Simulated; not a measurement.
**ZrH2 (singlet): inputs that go wrong at scale of all distances = 2.394**

3 inputs are run for ZrH2 (singlet) as typed; the log has to tell whether the result can be used and what must change.

Program: an electronic-structure code, Gaussian basis. Level of theory: the settings change from run to run. These are calculated values, not measurements.

15 further runs of the same task are left out: 4 for a known fault of the program, 10 that didn't finish, 1 set aside as unsound or not needed.

## (1) The system

The geometry derives from a PBE0/def2-TZVP stationary point (not a proven minimum). All distances are scaled together. No spin-orbit coupling is included. Elements past krypton take def2 core potentials.

3 atoms, charge 0, spin multiplicity 1.

Atoms are counted from 1 here; the program's logs count them from 0.

No contacts short enough for the rule that draws bonds.

Geometry (Å):

```xyz
3
charge 0, multiplicity 1
Zr    0.0000    0.0000    0.0000
H     0.0000    0.0000   -4.6175
H     0.0000    0.0000    4.6175
```

## (2) Try 1

Input file in.yaml:

```yaml
crystal:
  periodic: [false, false, false]
  atoms:
    - {symbol: Zr, position_ang: [0.000000, 0.000000, 0.000000]}
    - {symbol: H, position_ang: [0.000000, 0.000000, -4.617547]}
    - {symbol: H, position_ang: [0.000000, 0.000000, 4.617547]}
basis:
  gaussian: {orbitals: def2-TZVP}
magnetization: {spin_polarized: true, initial_magnetization: 6}
correlation: {method: bccd_t, electrons: outside_noble_gas}
```

On the command line:

```bash
$ dft run in.yaml --threads 1 --pin off --events-out ev --progress --plain --max-ram 2393MiB
```

Log (excerpt; [...] marks lines left out):

```text
Functional definition: HF
  name "HF"
  cite "Fock, Z. Phys. 61, 126 (1930) doi:10.1007/BF01340294"
  parent pbe
[...]
462 factors; integrals over basis functions are off by at most 6.2e-4 eV
[...]
mean field -1290.96611010 eV, -47.4421294977 hartree, gradient 2.2e-6 eV, S^2 12.005300; 48 other end points of the search recorded, 0 dependent functions left out
determinant -1290.96611010 eV, -47.4421294977 hartree, with singles and doubles -1291.73658894 eV, -47.4704440731 hartree
determinant -1290.95962548 eV, -47.4418911924 hartree, with singles and doubles -1291.72979001 eV, -47.4701942168 hartree
determinant -1290.75790986 eV, -47.4344782801 hartree, with singles and doubles -1291.62527933 eV, -47.4663535202 hartree
determinant -1290.75617026 eV, -47.4344143511 hartree, with singles and doubles -1291.62350099 eV, -47.4662881677 hartree
determinant -1290.14071467 eV, -47.4117967755 hartree, with singles and doubles -1291.19997473 eV, -47.4507238647 hartree
determinant -1290.13940289 eV, -47.4117485682 hartree, with singles and doubles -1291.20446776 eV, -47.4508889805 hartree
determinant -1290.11061299 eV, -47.4106905588 hartree, with singles and doubles -1290.63904665 eV, -47.4301101376 hartree
determinant -1290.10677806 eV, -47.4105496278 hartree, with singles and doubles -1290.63481454 eV, -47.4299546107 hartree
[...]
determinant -1288.47473406 eV, -47.3505731170 hartree, with singles and doubles -1289.51282829 eV, -47.3887223766 hartree
determinant -1288.46857639 eV, -47.3503468271 hartree, with singles and doubles -1289.12065354 eV, -47.3743102203 hartree
determinant -1288.46271031 eV, -47.3501312523 hartree, with singles and doubles -1289.10977407 eV, -47.3739104070 hartree
determinant -1288.28711996 eV, -47.3436784261 hartree, with singles and doubles -1288.92465568 eV, -47.3671074318 hartree
determinant -1288.26287554 eV, -47.3427874601 hartree, with singles and doubles -1289.00532368 eV, -47.3700719261 hartree
determinant -1288.25281633 eV, -47.3424177912 hartree, with singles and doubles -1288.91713097 eV, -47.3668309037 hartree
determinant -1288.21893769 eV, -47.3411727738 hartree, with singles and doubles -1288.92076623 eV, -47.3669644970 hartree
determinant -1288.01003375 eV, -47.3334956957 hartree, with singles and doubles -1288.72980420 eV, -47.3599467719 hartree
determinant -1287.64758231 eV, -47.3201758511 hartree, with singles and doubles -1288.37208010 eV, -47.3468006537 hartree
4 core orbitals not correlated: weight in the atoms' cores, before any rotation towards them, 0.999 or more for the frozen orbitals, at most 0.000 for the correlated occupied ones
reference -1290.96611010 eV, -47.4421294977 hartree; 6, 0 occupied and 42, 48 virtual orbitals, 462 factors
second order -0.59225417 eV of doubles, -0.00000000 eV of singles
cycle   1  -0.77010712 eV  change    6.6e-5 eV  update   5.9e-4
[...]
cycle   6  -0.77016598 eV  change   -2.1e-7 eV  update   6.8e-6
perturbative correction -0.00936369 eV, -0.0003441092 hartree
Total energy: -1291.74563976 eV, -47.4707766847 hartree
```

Run time: 16 s. Hardware: 1 thread of Arm Neoverse V2, shared host.

What is wrong: The run converged, which proves nothing about the input. Far too many unpaired electrons are asked for. Its energy belongs to the state of multiplicity 7, not to the singlet that was meant. To mend it, set initial_magnetization to that of the wanted state.

## (3) Try 2

Input file in.yaml:

```yaml
crystal:
  periodic: [false, false, false]
  atoms:
    - {symbol: Zr, position_ang: [0.000000, 0.000000, 0.000000]}
    - {symbol: H, position_ang: [0.000000, 0.000000, -4.617547]}
    - {symbol: H, position_ang: [0.000000, 0.000000, 4.617547]}
basis:
  gaussian: {orbitals: def2-SVP}
correlation: {active_space: {ras: {orbitals: [3, 0, 34], electrons: 26, max_holes: 2, max_particles: 2}, fixed_orbitals: true}}
accuracy: high
output: {forces: true}
```

Launched as before.

Log:

```text
Functional definition: HF
  name "HF"
  cite "Fock, Z. Phys. 61, 126 (1930) doi:10.1007/BF01340294"
  parent pbe
  exchange = exact_x
  correlation = 0
739 factors; integrals over basis functions are off by at most 2.2e-9 eV
mean field evaluation 1: about -1272.1192 eV, gradient 2.6e1 eV
mean field evaluation 2: about -1272.1208 eV, gradient 2.6e1 eV
mean field evaluation 4: about -1248.4490 eV, gradient 4.8e1 eV
mean field evaluation 8: about -1274.3818 eV, gradient 2.0e1 eV
mean field evaluation 16: about -1283.9114 eV, gradient 1.4e-2 eV
mean field evaluation 32: about -1278.2559 eV, gradient 2.4e-9 eV
mean field evaluation 64: about -1284.1594 eV, gradient 6.4e-7 eV
mean field evaluation 96: about -1283.9114 eV, gradient 1.3e-8 eV
mean field evaluation 128: about -1283.8592 eV, gradient 3.3e0 eV
mean field evaluation 160: about -1283.6566 eV, gradient 7.7e0 eV
mean field evaluation 192: about -1279.5212 eV, gradient 1.9e1 eV
mean field evaluation 224: about -1281.7490 eV, gradient 5.3e-1 eV
mean field evaluation 256: about -1282.6367 eV, gradient 4.7e0 eV
mean field -1284.15939804 eV, -47.1919874434 hartree, gradient 6.7e-9 eV, S^2 0.000000; 18 other end points of the search recorded, 0 dependent functions left out
reference -1284.15939804 eV, -47.1919874434 hartree; 7, 7 occupied and 34, 34 virtual orbitals, 739 factors
Error: 26 electrons in 37 orbitals form no window around the highest filled level of the reference
```

It took 0.9 s on 1 thread of Arm Neoverse V2, shared host.

**Diagnosis.** The run stopped with an error. The electron count of the restricted space is wrong. To mend it, count the correlated electrons again.

## (4) Try 3

Input file in.yaml:

```yaml
crystal:
  periodic: [false, false, false]
  atoms:
    - {symbol: Zr, position_ang: [0.000000, 0.000000, 0.000000]}
    - {symbol: H, position_ang: [0.000000, 0.000000, -4.617547]}
    - {symbol: H, position_ang: [0.000000, 0.000000, 4.617547]}
basis:
  gaussian: {orbitals: def2-SVP}
correlation: {method: sc_nevpt2, electrons: outside_noble_gas, active_space: {window: {electrons: 12, orbitals: 14}}}
accuracy: high
```

The command is unchanged.

Log:

```text
Functional definition: HF
  name "HF"
  cite "Fock, Z. Phys. 61, 126 (1930) doi:10.1007/BF01340294"
  parent pbe
  exchange = exact_x
  correlation = 0
739 factors; integrals over basis functions are off by at most 2.2e-9 eV
mean field evaluation 1: about -1272.1192 eV, gradient 2.6e1 eV
mean field evaluation 2: about -1272.1208 eV, gradient 2.6e1 eV
mean field evaluation 4: about -1248.4490 eV, gradient 4.8e1 eV
mean field evaluation 8: about -1274.3818 eV, gradient 2.0e1 eV
mean field evaluation 16: about -1283.9114 eV, gradient 1.4e-2 eV
mean field evaluation 32: about -1278.2559 eV, gradient 2.4e-9 eV
mean field evaluation 64: about -1284.1594 eV, gradient 6.4e-7 eV
mean field evaluation 96: about -1283.9114 eV, gradient 1.3e-8 eV
mean field evaluation 128: about -1283.8592 eV, gradient 3.3e0 eV
mean field evaluation 160: about -1283.6566 eV, gradient 7.7e0 eV
mean field evaluation 192: about -1279.5212 eV, gradient 1.9e1 eV
mean field evaluation 224: about -1281.7490 eV, gradient 5.3e-1 eV
mean field evaluation 256: about -1282.6367 eV, gradient 4.7e0 eV
mean field evaluation 288: about -1278.2456 eV, gradient 2.7e-2 eV
mean field -1284.15939804 eV, -47.1919874434 hartree, gradient 6.7e-9 eV, S^2 0.000000; 18 other end points of the search recorded, 0 dependent functions left out; unrestricted orbitals would lower it
reference -1284.15939804 eV, -47.1919874434 hartree; 7, 7 occupied and 34, 34 virtual orbitals, 739 factors
Error: with vectors over 9018009 determinants and the model space of their search the run needs 3.21 GiB of the host's memory, and 2.33 GiB are given
refused for memory
```

It took 1.1 s on 1 thread of Arm Neoverse V2, shared host.

Diagnosis: The program refused it for memory. The method needs more than --max-ram allows. 

## (5) How the runs ended

```tsv
try	level	ended	cause	time
1	BCCD(T) on UHF/def2-TZVP	converged	far too many unpaired electrons are asked for	16 s
2	CISD/def2-SVP	stopped by an error	the electron count of the restricted space is wrong	0.9 s
3	NEVPT2(12,14)/def2-SVP	out of memory	the method needs more than --max-ram allows	1.1 s
```

1 converged, 1 stopped by an error, 1 out of memory. The input that converges on a wrong geometry or spin is the dangerous one: no error points at it, so geometry and ⟨S²⟩ have to be checked.
